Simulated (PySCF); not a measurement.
# hexafluoroethane (C2F6): geometry, NMR shifts, spin-spin couplings and electronic excitations

Wanted: the NMR shifts, spin-spin couplings and electronic excitations of hexafluoroethane (C2F6) (`FC(F)(F)C(F)(F)F`), by calculation.

Programs: PySCF 2.14.0, with density-fitted response routines of our own. Each step states its level of theory. These are calculated values for one molecule in the gas phase, unless marked as measured. Atoms count from 0, in the outputs and in this text.

**The experiment to reproduce.**

From M. E. Harding, PhD thesis, Mainz 2008 (Harding, Lenhart, Auer, Gauss, JCP 2008, 128, 244111), for the gas: 19F shielding of F0, F2, F3, F5, F6, F7 282.6 ppm.

Muller, Mokrushina, Arlt, J. Chem. Eng. Data 57 (2012) 1231, supporting information reports: dipole moment (phase not stated) 0 D.

NIST CCCBDB Release 22 (SRD 101), experimental polarizabilities reports, for the gas: polarisability 4.668 Å³.

The results are compared with them further down.

### Step 1. The starting structure

8 atoms, charge 0, multiplicity 1; geometry from: GFN2-xTB.

Bonds of the start (Å): F0–C1 1.33, C1–F2 1.33, C1–F3 1.33, C1–C4 1.56, C4–F5 1.33, C4–F6 1.33, C4–F7 1.33.

### Step 2. Optimising the geometry at PBE0-D3(BJ)/def2-SVP

Job settings and geometry (Å):

```
{"job": {"xc": "PBE0", "basis": "def2-SVP", "d3": "d3bj", "grid": 1, "kind": "geom"}, "charge": 0, "multiplicity": 1}
F      1.399414    -0.292322    -1.031753
C      0.768188    -0.069173     0.114777
F      1.260261     1.038854     0.656012
F      1.016651    -1.083283     0.935154
C     -0.765759     0.072656    -0.122341
F     -1.020441     1.084735    -0.942958
F     -1.256428    -1.037790    -0.660153
F     -1.392828     0.295735     1.026698
```

Output:

```text
step   0  E = -674.12320619  max force = 0.005978
step   1  E = -674.12370545  max force = 0.003172
step   2  E = -674.12393771  max force = 0.000501
step   3  E = -674.12394941  max force = 0.000263
optimisation converged
```

Run time: 27 s. Hardware: 1 thread, shared host.

Along the way:

```
step  energy from step 0 (eV)  largest force component (eV/Å)
   0                   0.0000                          0.3074
   1                  -0.0136                          0.1631
   2                  -0.0199                          0.0258
   3                  -0.0202                          0.0135
```

Close pairs (by a distance rule), those that changed most:

```
 bond  before (Å)  after (Å)  change (Å)
C1–C4       1.559      1.543      -0.016
C4–F7       1.328      1.323      -0.004
F0–C1       1.328      1.323      -0.004
C4–F6       1.328      1.324      -0.004
C1–F3       1.328      1.324      -0.004
C1–F2       1.328      1.324      -0.004
C4–F5       1.328      1.324      -0.004
```

The end geometry stands in the next job.

```
                         at the end point                value
  point group (found at 0.08 Å tolerance)                  D3d
rotational constants (GHz, main isotopes)  2.859, 1.857, 1.856
                        dipole moment (D)                 0.00
```

### Step 3. NMR shieldings: PBE0/pcSseg-1

Job settings and geometry (Å):

```
{"job": {"kind": "nmr", "xc": "PBE0", "basis": "pcSseg-1"}, "charge": 0, "multiplicity": 1}
F      1.389686    -0.297026    -1.013261
C      0.757388    -0.075488     0.127935
F      1.231334     1.030605     0.679267
F      0.969294    -1.094222     0.946169
C     -0.755110     0.077932    -0.134153
F     -0.967155     1.095587    -0.953563
F     -1.229240    -1.028888    -0.683944
F     -1.387139     0.300911     1.006985
```

Level: GIAO PBE0/pcSseg-1 NMR shielding, non-relativistic, gas phase.

Output:

```text
coarse grid: 8688 points
cycle   1  E = -674.2630665598  dE =  1.591e+00  |g| = 1.212e+00  |ddm| = 2.469e+00
cycle   2  E = -673.9539777313  dE =  3.091e-01  |g| = 1.922e+00  |ddm| = 1.377e+00
cycle   3  E = -674.5027713792  dE = -5.488e-01  |g| = 4.178e-02  |ddm| = 8.412e-01
cycle   4  E = -674.5030038589  dE = -2.325e-04  |g| = 1.786e-02  |ddm| = 2.943e-02
cycle   5  E = -674.5030460154  dE = -4.216e-05  |g| = 2.342e-03  |ddm| = 9.821e-03
cycle   6  E = -674.5030469863  dE = -9.708e-07  |g| = 4.075e-04  |ddm| = 1.830e-03
final grid: 92040 points
cycle   7  E = -674.5854095409  dE = -4.583e-05  |g| = 5.118e-03  |ddm| = 1.660e-02
cycle   8  E = -674.5854055059  dE =  4.035e-06  |g| = 7.515e-03  |ddm| = 5.820e-03
cycle   9  E = -674.5854138823  dE = -8.376e-06  |g| = 1.943e-04  |ddm| = 3.147e-03
cycle  10  E = -674.5854138887  dE = -6.377e-09  |g| = 8.123e-05  |ddm| = 1.900e-04
cycle  11  E = -674.5854138898  dE = -1.111e-09  |g| = 1.042e-05  |ddm| = 5.510e-05
cycle  12  E = -674.5854138898  dE = -1.432e-11  |g| = 1.852e-06  |ddm| = 6.242e-06
converged SCF energy = -674.5854138898

GIAO shielding tensors (ppm)
atom      isotropic    diamagn.    paramagn.     s11        s22        s33       span
  0 F      276.543     471.248    -194.705    202.492    274.027    353.111    150.619
  1 C       63.337     240.362    -177.025     49.698     70.144     70.171     20.473
  2 F      276.468     471.263    -194.795    202.342    273.800    353.263    150.921
  3 F      276.429     471.277    -194.848    202.260    273.740    353.286    151.026
  4 C       63.336     240.359    -177.023     49.696     70.144     70.168     20.472
  5 F      276.465     471.254    -194.789    202.330    273.812    353.254    150.924
  6 F      276.452     471.265    -194.813    202.312    273.773    353.272    150.960
  7 F      276.518     471.272    -194.754    202.441    273.979    353.134    150.693
```

It took 16 s on 1 thread, shared host.

Shifts follow as δ = σ(reference) − σ, with reference shieldings (ppm) from runs at the same level and on the same kind of geometry: 13C TMS 184.4, 19F CFCl3 177.2. The references are single molecules in the gas phase, so shifts against H2O, NH3, PH3, H3PO4 or CFCl3 are not on the usual liquid scales and can be off by tens of ppm. Atoms listed in one row are averaged.

```
                 atoms              environment  σ (ppm)  δ (ppm)  δ scaled to CDCl3   measured
                C1, C4               CF3 carbon     63.3    121.1              117.1          –
F0, F2, F3, F5, F6, F7  fluorine of a CF3 group    276.5    -99.2                  –  282.6 (σ)
```

The scaled column applies a straight-line fit of computed shieldings to shifts measured in CDCl3, and one for carbons that bear F (root-mean-square error 0.21 ppm for H, 2.0 ppm for C).

Sources of the measured values: gas, 300 K; M. E. Harding, PhD thesis, Mainz 2008 (Harding, Lenhart, Auer, Gauss, JCP 2008, 128, 244111). (σ) marks an absolute shielding.

The run also stored atomic charges by several schemes (e):

```
                 atoms  Mulliken    IAO  Hirshfeld  ESP fit
F0, F2, F3, F5, F6, F7     -0.25  -0.26      -0.08    -0.12
                C1, C4      0.74   0.78       0.23     0.36
```

Mayer bond orders: F0–C1 1.03, C1–F2 1.03, C1–F3 1.03, C1–C4 0.91, C4–F5 1.03, C4–F6 1.03, C4–F7 1.03.

### Step 4. J couplings: B3LYP/pcJ-1

The job, as its differences from that of step 3:

```diff
@@ -1,2 +1,2 @@
-{"job": {"kind": "nmr", "xc": "PBE0", "basis": "pcSseg-1"}, "charge": 0, "multiplicity": 1}
+{"job": {"kind": "j", "xc": "B3LYP", "basis": "pcJ-1"}, "charge": 0, "multiplicity": 1}
 F      1.389686    -0.297026    -1.013261
```

With the program's defaults for keys left out, this is: B3LYP/pcJ-1 indirect spin-spin coupling, non-relativistic, gas phase.

Output:

```text
coarse grid: 8688 points
cycle   1  E = -674.9475127071  dE =  1.537e+00  |g| = 1.281e+00  |ddm| = 2.548e+00
cycle   2  E = -674.5160924266  dE =  4.314e-01  |g| = 2.190e+00  |ddm| = 1.462e+00
cycle   3  E = -675.2027785109  dE = -6.867e-01  |g| = 3.954e-02  |ddm| = 9.181e-01
cycle   4  E = -675.2029703230  dE = -1.918e-04  |g| = 1.598e-02  |ddm| = 2.605e-02
cycle   5  E = -675.2029999893  dE = -2.967e-05  |g| = 2.871e-03  |ddm| = 7.444e-03
cycle   6  E = -675.2030013650  dE = -1.376e-06  |g| = 4.827e-04  |ddm| = 2.164e-03
final grid: 92040 points
cycle   7  E = -675.2741620090  dE = -2.452e-04  |g| = 6.567e-03  |ddm| = 1.321e-02
cycle   8  E = -675.2741565752  dE =  5.434e-06  |g| = 8.869e-03  |ddm| = 5.931e-03
cycle   9  E = -675.2741667508  dE = -1.018e-05  |g| = 6.583e-04  |ddm| = 3.653e-03
cycle  10  E = -675.2741668137  dE = -6.293e-08  |g| = 2.292e-04  |ddm| = 4.689e-04
cycle  11  E = -675.2741668231  dE = -9.431e-09  |g| = 8.152e-06  |ddm| = 1.419e-04
cycle  12  E = -675.2741668231  dE = -4.320e-12  |g| = 4.338e-06  |ddm| = 5.354e-06
converged SCF energy = -675.2741668231

Indirect spin-spin couplings (Hz)
  i      j    bonds     total        FC       PSO       DSO        SD
  0 F    1 C    1   -356.188  -327.580   -38.213     1.618     7.986
  0 F    2 F    2     60.871    32.440   -21.343    -0.213    49.986
  0 F    3 F    2     61.650    33.207   -21.367    -0.212    50.022
  0 F    4 C    2     48.729    47.389    -0.389     0.435     1.294
  0 F    5 F    3    -16.929    -6.705    -8.665     0.342    -1.902
  0 F    6 F    3    -16.788    -6.607    -8.612     0.340    -1.909
  0 F    7 F    3     37.026    -6.190    21.500    -1.686    23.401
  1 C    2 F    1   -356.404  -327.841   -38.181     1.618     7.999
  1 C    3 F    1   -356.288  -327.753   -38.163     1.618     8.009
  1 C    4 C    1    116.451   115.058    -0.669     0.623     1.440
  1 C    5 F    2     48.716    47.379    -0.390     0.435     1.292
  1 C    6 F    2     48.730    47.394    -0.390     0.435     1.291
  1 C    7 F    2     48.733    47.394    -0.389     0.435     1.292
  2 F    3 F    2     61.569    32.869   -21.136    -0.213    50.049
  2 F    4 C    2     48.725    47.388    -0.390     0.435     1.292
  2 F    5 F    3    -16.896    -6.711    -8.602     0.340    -1.924
  2 F    6 F    3     37.049    -6.195    21.515    -1.685    23.414
  2 F    7 F    3    -16.831    -6.625    -8.670     0.343    -1.880
  3 F    4 C    2     48.718    47.384    -0.390     0.435     1.289
  3 F    5 F    3     37.057    -6.187    21.513    -1.685    23.415
  3 F    6 F    3    -16.960    -6.739    -8.675     0.344    -1.890
  3 F    7 F    3    -16.895    -6.688    -8.620     0.340    -1.927
  4 C    5 F    1   -356.318  -327.763   -38.176     1.618     8.002
  4 C    6 F    1   -356.402  -327.845   -38.177     1.618     8.002
  4 C    7 F    1   -356.188  -327.592   -38.205     1.618     7.991
  5 F    6 F    2     61.521    32.849   -21.154    -0.213    50.040
  5 F    7 F    2     61.615    33.194   -21.385    -0.212    50.017
  6 F    7 F    2     60.915    32.421   -21.299    -0.212    50.005
```

It took 71 s on 1 thread, shared host.

A choice of the couplings up to four bonds, sorted by the number of bonds, with means over like pairs; isotopes 13C, 19F:

```
 pair  bonds  J (Hz)  Fermi contact (Hz)
F0–C1      1  -356.3              -327.7
C1–C4      1   116.5               115.1
F0–F2      2    61.4                32.8
F0–C4      2    48.7                47.4
F0–F5      3     1.1                -6.5
```

### Step 5. TDDFT and polarisability: wB97X-D/def2-SVPD

The job, as its differences from that of step 4:

```diff
@@ -1,2 +1,2 @@
-{"job": {"kind": "j", "xc": "B3LYP", "basis": "pcJ-1"}, "charge": 0, "multiplicity": 1}
+{"job": {"kind": "uv", "xc": "wB97X-D", "basis": "def2-SVPD", "ip": true}, "charge": 0, "multiplicity": 1}
 F      1.389686    -0.297026    -1.013261
```

With the program's defaults for keys left out, this is: TDDFT wB97X-D/def2-SVPD, vertical, gas phase, core orbitals frozen in the response.

Output:

```text
coarse grid: 8688 points
cycle   1  E = -674.2415139204  dE =  1.655e+00  |g| = 1.268e+00  |ddm| = 3.203e+00
cycle   2  E = -674.1655667104  dE =  7.595e-02  |g| = 1.545e+00  |ddm| = 2.048e+00
cycle   3  E = -674.5332491065  dE = -3.677e-01  |g| = 6.888e-02  |ddm| = 1.089e+00
cycle   4  E = -674.5340011290  dE = -7.520e-04  |g| = 1.928e-02  |ddm| = 8.164e-02
cycle   5  E = -674.5340813413  dE = -8.021e-05  |g| = 2.468e-03  |ddm| = 2.505e-02
cycle   6  E = -674.5340834003  dE = -2.059e-06  |g| = 8.057e-04  |ddm| = 6.050e-03
final grid: 92040 points
cycle   7  E = -674.6149371309  dE = -1.669e-04  |g| = 9.532e-03  |ddm| = 1.427e-01
cycle   8  E = -674.6149407258  dE = -3.595e-06  |g| = 9.798e-03  |ddm| = 2.178e-02
cycle   9  E = -674.6149537051  dE = -1.298e-05  |g| = 8.720e-04  |ddm| = 5.711e-03
cycle  10  E = -674.6149538335  dE = -1.284e-07  |g| = 3.825e-04  |ddm| = 1.649e-03
cycle  11  E = -674.6149538587  dE = -2.527e-08  |g| = 2.360e-05  |ddm| = 5.347e-04
cycle  12  E = -674.6149538588  dE = -1.091e-10  |g| = 6.434e-06  |ddm| = 3.310e-05
converged SCF energy = -674.6149538588

Static polarisability (au): isotropic 31.480, principal 31.437 31.446 31.558

Singlet excitations
state   eV       nm        f      main configurations
  1  11.7213    105.8   0.00000   H->L 0.95
  2  11.8888    104.3   0.03395   H->L+1 0.43, H->L+2 0.29, H->L+5 0.19
  3  11.8913    104.3   0.03390   H->L+2 0.43, H->L+1 0.29, H->L+4 0.19
  4  12.6776     97.8   0.00000   H-1->L 0.80, H-2->L+3 0.12
  5  12.7516     97.2   0.21497   H->L+3 0.90
  6  12.8058     96.8   0.00000   H-2->L 0.71, H-1->L+3 0.18
  7  13.0500     95.0   0.02466   H-1->L+1 0.48, H-1->L+4 0.15
  8  13.0509     95.0   0.02464   H-1->L+2 0.48, H-1->L+5 0.15
  9  13.0553     95.0   0.00001   H-3->L 0.72
 10  13.0556     95.0   0.00006   H-4->L 0.72

Triplet excitations (Tamm-Dancoff, eV): 11.0212 11.0259 11.5979 12.4857
Vertical ionisation energy (delta-SCF) = 14.2139 eV
```

Run time: 96 s. Hardware: 1 thread, shared host.

Frontier orbitals and where they lie:

```
orbital      eV                      atoms
 HOMO−3  -15.12  F3 26 %, F5 26 %, F0 15 %
 HOMO−2  -14.96  F3 17 %, F7 17 %, F6 17 %
 HOMO−1  -14.75  F3 17 %, F7 17 %, F5 17 %
   HOMO  -13.55  C1 15 %, C4 15 %, F3 12 %
   LUMO    2.33  C4 21 %, C1 21 %, F2 10 %
 LUMO+1    3.20  F0 18 %, F7 18 %, F5 16 %
 LUMO+2    3.21  F6 20 %, F2 20 %, F3 13 %
```

With each of the 10 states as a Gaussian band of 0.4 eV half-width at 1/e, the curve within the window shown has maxima at 104 nm (ε 2,800) L/(mol cm). Beyond the last state computed it falls off for lack of states. The curve at chosen wavelengths:

nm, ε (L/mol/cm) and a bar:
```
      100       4678 ##############################
      101       3244 #####################
      102       2726 #################
      103       2761 #################
      104       2848 ##################
      105       2668 #################
      106       2183 ##############
      107       1551 #########
      108        961 ######
      109        522 ###
      110        251 #
      111        107
```

Further results of this job:

```
           property  computed  measured
  dipole moment (D)      0.00      0.00
polarisability (Å³)      4.66      4.67
 HOMO–LUMO gap (eV)     15.88         –
      −ε(HOMO) (eV)     13.55         –
```

Measured: unstated (gas or solution; conformer average); Muller, Mokrushina, Arlt, J. Chem. Eng. Data 57 (2012) 1231, supporting information; gas; NIST CCCBDB Release 22 (SRD 101), experimental polarizabilities.

### Step 6. Nuclear shieldings: PBE/pcSseg-2

The job, as its differences from that of step 5:

```diff
@@ -1,2 +1,2 @@
-{"job": {"kind": "uv", "xc": "wB97X-D", "basis": "def2-SVPD", "ip": true}, "charge": 0, "multiplicity": 1}
+{"job": {"kind": "nmr", "xc": "PBE", "basis": "pcSseg-2", "pop": false}, "charge": 0, "multiplicity": 1}
 F      1.389686    -0.297026    -1.013261
```

Level: GIAO PBE/pcSseg-2 NMR shielding, non-relativistic, gas phase.

Output:

```text
coarse grid: 8688 points
cycle   1  E = -674.7266523418  dE =  1.508e+00  |g| = 1.226e+00  |ddm| = 2.029e+00
cycle   2  E = -673.9692047192  dE =  7.574e-01  |g| = 2.606e+00  |ddm| = 1.412e+00
cycle   3  E = -674.9466283831  dE = -9.774e-01  |g| = 5.999e-02  |ddm| = 9.956e-01
cycle   4  E = -674.9470788840  dE = -4.505e-04  |g| = 2.951e-02  |ddm| = 5.856e-02
cycle   5  E = -674.9472451083  dE = -1.662e-04  |g| = 6.454e-03  |ddm| = 2.326e-02
cycle   6  E = -674.9472505319  dE = -5.424e-06  |g| = 9.506e-04  |ddm| = 2.811e-03
final grid: 92040 points
cycle   7  E = -674.9356475823  dE = -1.694e-04  |g| = 8.965e-03  |ddm| = 3.903e-02
cycle   8  E = -674.9356141766  dE =  3.341e-05  |g| = 1.755e-02  |ddm| = 1.011e-02
cycle   9  E = -674.9356605771  dE = -4.640e-05  |g| = 6.062e-04  |ddm| = 6.397e-03
cycle  10  E = -674.9356606323  dE = -5.524e-08  |g| = 1.903e-04  |ddm| = 4.113e-04
cycle  11  E = -674.9356606380  dE = -5.613e-09  |g| = 5.212e-05  |ddm| = 1.226e-04
cycle  12  E = -674.9356606381  dE = -1.849e-10  |g| = 3.673e-05  |ddm| = 3.216e-05
cycle  13  E = -674.9356606383  dE = -1.933e-10  |g| = 2.388e-06  |ddm| = 1.484e-05
converged SCF energy = -674.9356606383

GIAO shielding tensors (ppm)
atom      isotropic    diamagn.    paramagn.     s11        s22        s33       span
  0 F      256.272     468.032    -211.760    183.641    254.059    331.116    147.475
  1 C       48.195     242.731    -194.536     30.677     56.940     56.968     26.290
  2 F      256.211     468.041    -211.830    183.504    253.846    331.283    147.779
  3 F      256.160     468.055    -211.895    183.406    253.773    331.300    147.894
  4 C       48.194     242.731    -194.538     30.675     56.941     56.965     26.290
  5 F      256.201     468.035    -211.833    183.480    253.853    331.270    147.790
  6 F      256.192     468.043    -211.851    183.472    253.814    331.290    147.819
  7 F      256.244     468.055    -211.811    183.587    254.007    331.139    147.552
```

Wall time 64 s (1 thread, shared host).

In short: δ C1 131.2, F0 -113.3 ppm (means over like atoms).

### Step 7. Run by run: NMR shifts

Shifts (ppm), means over like atoms, with basis size and wall time:

```
          run     C1      F0  functions  time
PBE0/pcSseg-1  121.1   -99.2        136  16 s
 PBE/pcSseg-2  131.2  -113.3        288  64 s
```

### Step 8. Results

| quantity | value |
| --- | --- |
| point group | D3d |
| rotational constants (main isotopes) | 2.86, 1.86, 1.86 GHz |
| 13C shifts against TMS (PBE0/pcSseg-1, means over atoms taken as alike) | 121.1 ppm |
| 19F shifts against CFCl3 (PBE0/pcSseg-1, means over atoms taken as alike) | -99.2 ppm |
| measured, and computed on the same scale | F0 σ 282.6, 276.5 ppm |
| largest coupling of the table (B3LYP/pcJ-1) | 1J(F,C) F0–C1, -356.3 Hz |
| lowest singlet (wB97X-D/def2-SVPD) | 11.72 eV (106 nm), f = 0.000 |
| brightest single state of those computed | state 5, 12.75 eV, f = 0.215 |
| lowest triplet | 11.02 eV |
| vertical ionisation energy (ΔSCF) | 14.21 eV |
| range of the shift of F0 | -113.3 to -99.2 ppm |

What this shows: At PBE0/pcSseg-1: The widest tensor belongs to F0, F2, F3, F5, F6, F7: span 151 ppm, with a paramagnetic part of -195 ppm. The one measured 19F shielding is missed by -6.1 ppm (computed less measured, unscaled). Vibration and temperature are missing from the calculation, so part of the miss against the measured shifts is not the functional's. In the run at B3LYP/pcJ-1, the largest coupling of the table is F0–C1 (mean over like pairs), -356.3 Hz, of which the Fermi-contact term gives -327.7 Hz. Density functionals describe couplings to fluorine poorly, F–F couplings above all, so those rows are rough. The first singlet state (HOMO→LUMO 0.95) lies at 11.72 eV and is dark; of the 10 states computed, the strongest absorption comes from state 5 at 12.75 eV. The lowest triplet lies 0.70 eV below the lowest singlet (triplets in Tamm-Dancoff, singlets in full TDDFT). The orbital energy would give 13.55 eV for ionisation, ΔSCF gives 14.21 eV. The dipole moment, 0.00 D, compares with 0.00 D measured (one conformer here). The polarisability is 0 % below the measured 4.67 Å³. Across the 2 runs the shift of F0 (with its like atoms) moves most, between -113.3 (PBE/pcSseg-2) and -99.2 ppm (PBE0/pcSseg-1).
